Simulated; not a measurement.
# Ti2C: energy landscapes, part 2 of 2

Aim: for Ti2C, disturb the structure and relax it again.

DFT PBEsol, scalar-relativistic, plane waves, PAW.

## (9) Relaxation of the disturbed structure

input.yaml

```yaml
crystal:
  lattice:
    - [3.0528071913, 0.0, 0.0]
    - [-1.5264035956, 0.8812695268, 4.7727429381]
    - [0.0, -5.287617161, 0.0]
  atoms:
    - { symbol: Ti, position: [0.8668282531, 0.741590411, 0.6287940938] }
    - { symbol: Ti, position: [0.370625779, 0.7333176532, 0.117023917] }
    - { symbol: Ti, position: [0.6293957965, 0.2598247046, 0.8813996026] }
    - { symbol: Ti, position: [0.1331501714, 0.2652672312, 0.3727823866] }
    - { symbol: C, position: [0.2530535553, 0.5041100014, 0.7490826194] }
    - { symbol: C, position: [0.7469464447, 0.4958899986, 0.2509173806] }
basis:
  ecutwfc: 420
kpoints:
  mp_grid: { grid: [12, 12, 8] }
hamiltonian:
  xc: pbesol
scf:
  occupations: { method: gaussian, width: 0.15 }
output:
  forces: true
  stress: true
  eigenvalues: true
relax:
  adjacent_minimum: "off"
  f_tol: 0.01
  max_steps: 80
  cell: { stress_tol: 0.1 }
```

On the command line:

```sh
$ dft run input.yaml --threads 2 --pin off --max-ram 5120MiB --backend cpu --events-out ev --progress --plain --runs-dir out
```

The log of the run:

```text
Warning: RAYON_NUM_THREADS=2 ignored (pool sized by the plan → 2); use --threads N
Engine: dft, aarch64-unknown-linux-gnu
Pseudopotentials: kind: paw
Pseudopotential: Ti, paw, valence charge 12, recommended cutoff 420 eV (normal), Ti.paw
Pseudopotential: C, paw, valence charge 4, recommended cutoff 420 eV (normal), C.paw
Functional definition: PBEsol
  exchange = pbesol_x
  correlation = pbesol_c
Crystal: 6 atoms, lattice volume = 77.042 Å³
Basis set: ecut = 420 eV, 1501 PW (Γ), exchange–correlation on 48×72×72 points (8 copies of the dense FFT grid, shifted against one another)
Bands: 34, of which v1, the nominal top of the filled ones, is band 28 counted from 1 (27 counted from 0)
Symmetry: 1 space group operations
Space group: P1 (ITA 1), of the structure as read, at distance tolerance 4.3e-5 Å
k-points: 580 of 1152 (time reversal used)
Non-local potential: Ti, projectors of the file, l = 0: 3, l = 1: 2, l = 2: 3, l = 3: 1
Non-local potential: C, projectors of the file, l = 0: 2, l = 1: 2, l = 2: 1
PAW form: soft (Blöchl's): semilocal exchange-correlation on the pseudo side does not see the compensation charge
PAW frozen core: Ti, regenerated for the run's functional, and the local potential with it (the file was generated under x = pbe(κ = 0.804, μ = 0.2195149727645171), c = pbe(β = 0.06672455060314922))
PAW frozen core: C, regenerated for the run's functional, and the local potential with it (the file was generated under x = pbe(κ = 0.804, μ = 0.2195149727645171), c = pbe(β = 0.06672455060314922))
PAW one-centre angular grid: Ti, 590 points (default); XC on 64 Gauss nodes
PAW one-centre angular grid: C, 110 points (default); XC on 64 Gauss nodes
Initial density: superposition of atomic densities (neutral atoms: chi_scale 0, normalization atom), corrected by the library's trained network
Initial wavefunctions: pseudopotential atomic-orbital guess
Functional: x = pbesol(κ = 0.804, μ = 0.12345679012345678), c = pbesol(β = 0.046)
SCF iter   1: F=—  HF=-10393.202370 eV  |F-HF|=—  |Δ(HF+E_count)|=         —  Δρ=8.90e-3  dr2=5.22e-2  ethr=1.77e-3  ⟨swp⟩=4.5  Hψ=76062  notcnv=0
preconditioner: auto → Kerker (q_TF=auto, 2.587 Å⁻¹)  [metal: Δε(μ)=0.004 eV  Ē_g=5.123 eV  σ=0.150 eV  W_gap=0.01  n_scr=24 (ndim 8)  ℏωp=20.7 eV  f_vac=0.000  D(μ)=3.54/eV (n_scr^D=32)]
SCF iter   2: F=—  HF=-10393.188809 eV  |F-HF|=—  |Δ(HF+E_count)|=   1.36e-2  Δρ=4.70e-3  dr2=1.87e-2  ethr=9.32e-5  ⟨swp⟩=1.0  Hψ=24364  notcnv=0
SCF iter   3: F=—  HF=-10393.183803 eV  |F-HF|=—  |Δ(HF+E_count)|=   5.01e-3  Δρ=1.03e-3  dr2=2.03e-3  ethr=3.35e-5  ⟨swp⟩=2.0  Hψ=25507  notcnv=0
SCF iter   4: F=—  HF=-10393.183417 eV  |F-HF|=—  |Δ(HF+E_count)|=   3.86e-4  Δρ=3.91e-4  dr2=2.02e-4  ethr=3.62e-6  ⟨swp⟩=2.0  Hψ=26339  notcnv=0
SCF iter   5: F=—  HF=-10393.183364 eV  |F-HF|=—  |Δ(HF+E_count)|=   5.29e-5  Δρ=8.93e-5  dr2=6.78e-6  ethr=3.60e-7  ⟨swp⟩=2.0  Hψ=25563  notcnv=0
SCF iter   6: F=—  HF=-10393.183376 eV  |F-HF|=—  |Δ(HF+E_count)|=   1.14e-5  Δρ=2.44e-5  dr2=6.37e-7  ethr=1.21e-8  ⟨swp⟩=2.1  Hψ=26573  notcnv=0  defer=15
SCF iter   7: F=-10393.183376 eV  HF=-10393.183376 eV  |F-HF|=4.28e-8  |Δ(HF+E_count)|=   1.40e-7  Δρ=8.98e-6  dr2=7.22e-8  ethr=1.79e-10  ⟨swp⟩=6.4  Hψ=77031  notcnv=0
SCF 1 converged in 7 iterations: F = -10393.183376 eV  dr2 = 7.22e-8
relax step   1: F+E_penalty+E_count = -10393.18337554 eV  Δ(F+E_penalty+E_count) = +0.000e0 eV  max|allowed force component| = 5.240e-1 eV/Å  Δτ_max = 0.0000 Å  P = +0.313 GPa  Ω = 77.042 Å³  (7 SCF iters, dr2 threshold 1.00e-7 eV, accepted)
Crystal: 6 atoms, lattice volume = 77.151 Å³
Initial density: handed on by an earlier stage of this run
Initial wavefunctions: those handed on with the density
iter 1 solved again at ethr=1.49e-4 eV; its pass at ethr=3.10e-3 eV (dr2=8.36e-2 eV) is discarded
SCF iter   1: F=—  HF=-10393.238075 eV  |F-HF|=—  |Δ(HF+E_count)|=         —  Δρ=6.58e-3  dr2=8.26e-2  ethr=1.49e-4  ⟨swp⟩=1.0  Hψ=92514  notcnv=0
preconditioner: auto → Kerker (q_TF=auto, 2.586 Å⁻¹)  [metal: Δε(μ)=0.001 eV  Ē_g=5.091 eV  σ=0.150 eV  W_gap=0.00  n_scr=24 (ndim 8)  ℏωp=20.7 eV  f_vac=0.000  D(μ)=3.65/eV (n_scr^D=32)]
SCF iter   2: F=—  HF=-10393.228742 eV  |F-HF|=—  |Δ(HF+E_count)|=   9.33e-3  Δρ=3.20e-3  dr2=2.41e-2  ethr=1.47e-4  ⟨swp⟩=1.1  Hψ=19766  notcnv=0
SCF iter   3: F=—  HF=-10393.223750 eV  |F-HF|=—  |Δ(HF+E_count)|=   4.99e-3  Δρ=6.94e-4  dr2=1.49e-3  ethr=4.30e-5  ⟨swp⟩=2.0  Hψ=24948  notcnv=0
SCF iter   4: F=—  HF=-10393.223342 eV  |F-HF|=—  |Δ(HF+E_count)|=   4.08e-4  Δρ=1.95e-4  dr2=5.07e-5  ethr=2.67e-6  ⟨swp⟩=2.0  Hψ=25643  notcnv=0
SCF iter   5: F=—  HF=-10393.223368 eV  |F-HF|=—  |Δ(HF+E_count)|=   2.57e-5  Δρ=4.90e-5  dr2=2.91e-6  ethr=9.06e-8  ⟨swp⟩=2.0  Hψ=26231  notcnv=0
SCF iter   6: F=-10393.223367 eV  HF=-10393.223367 eV  |F-HF|=1.89e-7  |Δ(HF+E_count)|=   5.82e-7  Δρ=1.48e-5  dr2=2.75e-7  ethr=1.07e-9  ⟨swp⟩=6.8  Hψ=81756  notcnv=0
SCF 2 converged in 6 iterations: F = -10393.223367 eV  dr2 = 2.75e-7
relax step   2: F+E_penalty+E_count = -10393.22336721 eV  Δ(F+E_penalty+E_count) = -3.999e-2 eV  max|allowed force component| = 2.670e-1 eV/Å  Δτ_max = 0.0354 Å  P = +0.014 GPa  Ω = 77.151 Å³  energy of the carried Pulay correction = -9.540e-5 eV  (6 SCF iters, dr2 threshold 6.00e-7 eV, accepted)
Crystal: 6 atoms, lattice volume = 77.054 Å³
iter 1 solved again at ethr=1.40e-5 eV; its pass at ethr=3.10e-3 eV (dr2=7.86e-3 eV) is discarded
SCF iter   1: F=—  HF=-10393.232020 eV  |F-HF|=—  |Δ(HF+E_count)|=         —  Δρ=2.66e-3  dr2=7.95e-3  ethr=1.40e-5  ⟨swp⟩=2.0  Hψ=86837  notcnv=0
preconditioner: auto → Kerker (q_TF=auto, 2.587 Å⁻¹)  [metal: Δε(μ)=0.006 eV  Ē_g=5.087 eV  σ=0.150 eV  W_gap=0.02  n_scr=24 (ndim 8)  ℏωp=20.7 eV  f_vac=0.000  D(μ)=3.66/eV (n_scr^D=32)]
SCF iter   2: F=—  HF=-10393.230732 eV  |F-HF|=—  |Δ(HF+E_count)|=   1.29e-3  Δρ=1.38e-3  dr2=2.12e-3  ethr=1.40e-5  ⟨swp⟩=1.1  Hψ=19783  notcnv=0
SCF iter   3: F=—  HF=-10393.230151 eV  |F-HF|=—  |Δ(HF+E_count)|=   5.81e-4  Δρ=2.14e-4  dr2=4.95e-5  ethr=3.78e-6  ⟨swp⟩=2.0  Hψ=26346  notcnv=0
SCF iter   4: F=—  HF=-10393.230172 eV  |F-HF|=—  |Δ(HF+E_count)|=   2.10e-5  Δρ=6.14e-5  dr2=2.50e-6  ethr=8.83e-8  ⟨swp⟩=2.0  Hψ=26753  notcnv=0
iter 5 did not close the SCF: its close was put off for the readings that it lacked (scf_convergence_deferred on its scf_iter line)
SCF iter   5: F=-10393.230171 eV  HF=-10393.230172 eV  |F-HF|=2.66e-7  |Δ(HF+E_count)|=   3.77e-7  Δρ=1.75e-5  dr2=3.13e-7  ethr=4.47e-9  ⟨swp⟩=2.0  Hψ=26792  notcnv=0
SCF iter   6: F=-10393.230172 eV  HF=-10393.230172 eV  |F-HF|=1.98e-8  |Δ(HF+E_count)|=   5.61e-8  Δρ=5.20e-6  dr2=2.79e-8  ethr=5.59e-10  ⟨swp⟩=3.4  Hψ=72696  notcnv=0
SCF 3 converged in 6 iterations: F = -10393.230172 eV  dr2 = 2.79e-8
relax step   3: F+E_penalty+E_count = -10393.23017158 eV  Δ(F+E_penalty+E_count) = -6.804e-3 eV  max|allowed force component| = 8.831e-3 eV/Å  Δτ_max = 0.0221 Å  P = +0.001 GPa  Ω = 77.054 Å³  energy of the carried Pulay correction = -1.039e-5 eV  (6 SCF iters, dr2 threshold 6.00e-7 eV, accepted)
Initial wavefunctions: pseudopotential atomic-orbital guess (no wavefunctions were taken with the density)
iter 1 solved again at ethr=5.73e-8 eV; its pass at ethr=3.10e-3 eV (dr2=3.21e-5 eV) is discarded
SCF iter   1: F=—  HF=-10393.230147 eV  |F-HF|=—  |Δ(HF+E_count)|=         —  Δρ=5.29e-6  dr2=2.70e-8  ethr=5.73e-8  ⟨swp⟩=3.3  Hψ=124917  notcnv=0
preconditioner: auto → Kerker (q_TF=auto, 2.587 Å⁻¹)  [metal: Δε(μ)=0.005 eV  Ē_g=5.089 eV  σ=0.150 eV  W_gap=0.02  n_scr=24 (ndim 8)  ℏωp=20.7 eV  f_vac=0.000  D(μ)=3.65/eV (n_scr^D=32)]
SCF iter   2: F=—  HF=-10393.230181 eV  |F-HF|=—  |Δ(HF+E_count)|=   3.36e-5  Δρ=2.66e-6  dr2=8.08e-9  ethr=4.82e-11  ⟨swp⟩=2.4  Hψ=36359  notcnv=0
SCF iter   3: F=—  HF=-10393.230181 eV  |F-HF|=—  |Δ(HF+E_count)|=   1.07e-9  Δρ=9.51e-7  dr2=1.23e-9  ethr=1.44e-11  ⟨swp⟩=2.0  Hψ=21716  notcnv=0
iter 4 did not close the SCF: its close was put off for the readings that it lacked (scf_convergence_deferred on its scf_iter line)
SCF iter   4: F=-10393.230181 eV  HF=-10393.230181 eV  |F-HF|=2.55e-11  |Δ(HF+E_count)|=  2.80e-10  Δρ=1.84e-7  dr2=3.89e-11  ethr=2.20e-12  ⟨swp⟩=2.1  Hψ=25604  notcnv=0
iter 5 did not close the SCF: its close was put off for the readings that it lacked (scf_convergence_deferred on its scf_iter line)
SCF iter   5: F=-10393.230181 eV  HF=-10393.230181 eV  |F-HF|=1.82e-12  |Δ(HF+E_count)|=  1.09e-11  Δρ=6.93e-8  dr2=3.31e-12  ethr=1.00e-12  ⟨swp⟩=1.0  Hψ=19719  notcnv=0
iter 6 did not close the SCF: its close was put off for the readings that it lacked (scf_convergence_deferred on its scf_iter line)
SCF iter   6: F=-10393.230181 eV  HF=-10393.230181 eV  |F-HF|=1.82e-12  |Δ(HF+E_count)|=  1.82e-12  Δρ=4.16e-8  dr2=1.90e-12  ethr=1.00e-12  ⟨swp⟩=1.0  Hψ=19719  notcnv=0
iter 7 did not close the SCF: its close was put off for the readings that it lacked (scf_convergence_deferred on its scf_iter line)
SCF iter   7: F=-10393.230181 eV  HF=-10393.230181 eV  |F-HF|=3.64e-12  |Δ(HF+E_count)|=  1.82e-12  Δρ=1.52e-8  dr2=2.33e-13  ethr=1.00e-12  ⟨swp⟩=1.0  Hψ=19719  notcnv=0
SCF iter   8: F=-10393.230181 eV  HF=-10393.230181 eV  |F-HF|=1.82e-12  |Δ(HF+E_count)|=  3.64e-12  Δρ=5.61e-9  dr2=3.42e-14  ethr=1.00e-12  ⟨swp⟩=1.9  Hψ=42748  notcnv=0
SCF 4 converged in 8 iterations: F = -10393.230181 eV  dr2 = 3.42e-14
relax step   4: F+E_penalty+E_count = -10393.23018098 eV  Δ(F+E_penalty+E_count) = -9.402e-6 eV  max|allowed force component| = 8.925e-3 eV/Å  Δτ_max = 0.0000 Å  P = +0.001 GPa  Ω = 77.054 Å³  stress off target by 3.72e-2 GPa  SCF on the basis re-selected at this cell (its energy is not comparable with the rows above)  (8 SCF iters)
basis re-selected at this cell: Δ(F+E_penalty+E_count) = -9.402e-6 eV, ΔP = +0.000 GPa vs the last step (what re-selecting the basis moved, of the pressure what is left beyond the Pulay correction that the steps carried, after the strain that the cell walked since its last selection, with what the two solves' SCF thresholds leave and, on support functions, any second-order correction that the steps lacked; it is no measure of the basis error at this ecutwfc). This SCF's stress stands 3.72e-2 GPa from its target on what of the cell is left free (relax.cell.stress_tol is 1.00e-1 GPa) and its largest allowed force component is 8.92e-3 eV/Å (relax.f_tol is 1.00e-2 eV/Å): within both
SCF converged after 8 iterations
Free energy (F): -10393.230181 eV
Harris-Foulkes:  -10393.230181 eV  (|F-HF|=1.82e-12)
Internal energy: -10393.189156 eV  (E = F + TS)
E sigma→0 (E₀):  -10393.209669 eV
Entropy (-TS):   -0.041025 eV (-6.837 meV/atom)
Fermi energy:    13.584943 eV
--- Per-component energies (eV) ---
  E_band       = -565.657234
  E_kinetic    = 1272.465051
  E_local      = -3467.750342  (includes V_loc(G=0)·N_el)
  E_nonlocal   = 85.363449
  E_hartree    = 1423.383954
  E_xc         = -487.034561
  E_vxc        = -611.122743  (∫ρ·V_xc dr)
  E_paw        = -4277.912562  (= ΣΔE_a)
  E_vpaw       = -691.381094  (= ΣTr[D̂ρ^β])
  E_aug_tail   = 0.000539  (compensation charges beyond the density's cutoff)
  E_ewald      = -4942.304423
  E_core_change = 0.599738  (= ΣΔE_core)
  E_smearing   = -0.041025  (= −TS)
  E_closure    = -0.000000  (closes the sum)
  Σ components = -10393.230181   (vs F -10393.230181, Δ=0.00e0)
--- Forces (eV/Å), atoms counted from 1 ---
  atom   1  Ti    -0.00290315     0.00113466    -0.00892482
  atom   2  Ti     0.00221949     0.00001124    -0.00067812
  atom   3  Ti     0.00254790     0.00451026     0.00313517
  atom   4  Ti    -0.00217864    -0.00245490     0.00647911
  atom   5  C      0.00258597    -0.00047103    -0.00485956
  atom   6  C     -0.00227157    -0.00273023     0.00484822
  max |Σ_I F_I| component: 6.61e-10 eV/Å
--- Stress (GPa, compression-positive) ---
        0.036522      -0.003915       0.002794
       -0.003915       0.000269      -0.012882
        0.002794      -0.012882      -0.032369
  P = ⅓ Tr σ = 0.0015 GPa (0.015 kbar)
--- Band table (eV; the first three rows and the last of 580) ---
  k-point 0: bands = ["-42.8196", "-42.7203", "-42.7056", "-42.7040", "-19.5432", "-19.3727", "-19.3193", "-19.1668", "-19.1124", "-19.0635", "-18.9801", "-18.9767", "-18.9763", "-18.9190", "-18.8941", "-18.8936", "2.1893", "3.6943", "8.6410", "8.8467", "10.5274", "11.0080", "11.0091", "11.1278", "11.5838", "12.2672", "12.6026", "13.7373", "14.0913", "14.0918", "14.6040", "15.4815", "15.5983", "15.5986"]
  k-point 1: bands = ["-42.8166", "-42.7278", "-42.7047", "-42.7004", "-19.5357", "-19.3646", "-19.3130", "-19.1849", "-19.0852", "-19.0602", "-18.9918", "-18.9797", "-18.9768", "-18.9217", "-18.9089", "-18.8969", "2.2469", "3.6380", "8.7156", "8.8974", "10.4861", "10.7317", "11.0246", "11.1327", "11.8024", "12.2163", "12.6126", "13.7812", "14.0209", "14.1357", "14.6317", "15.4297", "15.4343", "15.6075"]
  k-point 2: bands = ["-42.8080", "-42.7427", "-42.7025", "-42.6965", "-19.5138", "-19.3617", "-19.2892", "-19.1861", "-19.0509", "-19.0434", "-19.0336", "-18.9892", "-18.9674", "-18.9512", "-18.9306", "-18.9063", "2.4112", "3.4772", "8.9304", "9.0412", "10.2991", "10.3311", "11.0640", "11.1437", "12.0496", "12.1168", "12.7103", "13.8199", "13.8701", "14.2633", "14.7165", "15.0650", "15.2663", "15.6527"]
  k-point 579: bands = ["-42.7309", "-42.7203", "-42.7040", "-42.6933", "-19.4669", "-19.4362", "-19.3727", "-19.3187", "-19.1672", "-19.1120", "-19.1090", "-19.0787", "-19.0639", "-18.9805", "-18.9793", "-18.9344", "3.6859", "3.6947", "8.4683", "8.8466", "10.5274", "10.6905", "10.9485", "11.1267", "11.8604", "12.2670", "12.6038", "12.7037", "13.7363", "14.5169", "15.4810", "16.1772", "16.3455", "16.5686"]
--- Relaxed structure (3 steps of the walk, 3 accepted, 1 SCFs on fresh bases) ---
  F+E_penalty+E_count = -10393.23018098 eV   max|allowed force component| = 8.925e-3 eV/Å   (the final SCF, on the basis selected at the relaxed cell)
  cell:  # Å, volume = 77.0538 Å³
    - [3.0524820562884014, 1.1338951753729802e-5, -0.00012901639127936503]
    - [-1.5264394583781289, 0.881622895798492, 4.7741639013837265]
    - [-1.9639640541871632e-5, -5.287564073097474, -0.00040757333351032054]
  atoms:
    - { symbol: Ti, position: [0.8688386755230559, 0.7375257355685112, 0.622920128508818] }
    - { symbol: Ti, position: [0.3686757980384666, 0.7373778662288631, 0.12296252582868022] }
    - { symbol: Ti, position: [0.6311796159574158, 0.26259313437988974, 0.8770731481634231] }
    - { symbol: Ti, position: [0.13130987374535952, 0.2625031289815976, 0.3770681275452808] }
    - { symbol: C, position: [0.2500010530796471, 0.5001243266408947, 0.7499994513110507] }
    - { symbol: C, position: [0.7499949836560551, 0.49987580820024374, 0.24997661864274667] }
```

Wall time 6.1 min (2 threads of Arm Neoverse V1, shared host); peak memory 1.3 GiB.

The steps of the relaxation:

```csv
step,E - E(step 1) (eV/cell),largest force component (eV/Å),pressure (GPa),volume (Å³)
1,0.0000,0.5240,0.31,77.04
2,-0.0400,0.2670,0.01,77.15
3,-0.0468,0.0088,0.00,77.05
4,-0.0468,0.0089,0.00,77.05
```

Step 1 is the start. Step 4 repeats the geometry before it on a plane-wave basis chosen anew for that cell, so its energy need not be comparable with the rows above.

|  | before | after | change |
| --- | --- | --- | --- |
| a (Å) | 3.053 | 3.052 | 0.0 % |
| b (Å) | 5.088 | 5.089 | 0.0 % |
| c (Å) | 5.288 | 5.288 | 0.0 % |
| volume (Å³/atom) | 12.84 | 12.84 | 0.0 % |
| shortest distance (Å) | 2.058 | 2.095 | +1.8 % |
| space group (0.01 Å) | P1 | R-3m | changed |

## (10) Results

What follows sums up all 2 parts. Changes of volume or cell count from the first structure of part 1.

| quantity | value |
| --- | --- |
| cost of the disturbance (test of stability by relaxation, step 3) | 312.2 meV/atom |
| end of the relaxation, from the reference (test of stability by relaxation, step 3) | +9.4 meV/atom |
| final space group (test of stability by relaxation, step 3) | P-1 (tolerance 0.05 Å; reference R-3m) |
| cost of the disturbance (symmetry broken, then relaxed, step 7) | 7.8 meV/atom |
| end of the relaxation, from the reference (symmetry broken, then relaxed, step 7) | +0.0 meV/atom |
| final space group (symmetry broken, then relaxed, step 7) | R-3m (tolerance 0.05 Å; reference R-3m) |
| volume change (symmetry broken, then relaxed, step 7) | +0.02 % |

Test of stability by relaxation, step 3: it ends 9.4 meV/atom above the reference, since the strained cell was held fixed. Symmetry broken, then relaxed, step 7: it comes back to the reference (within 1.5 meV/atom), so the structure resists this disturbance.
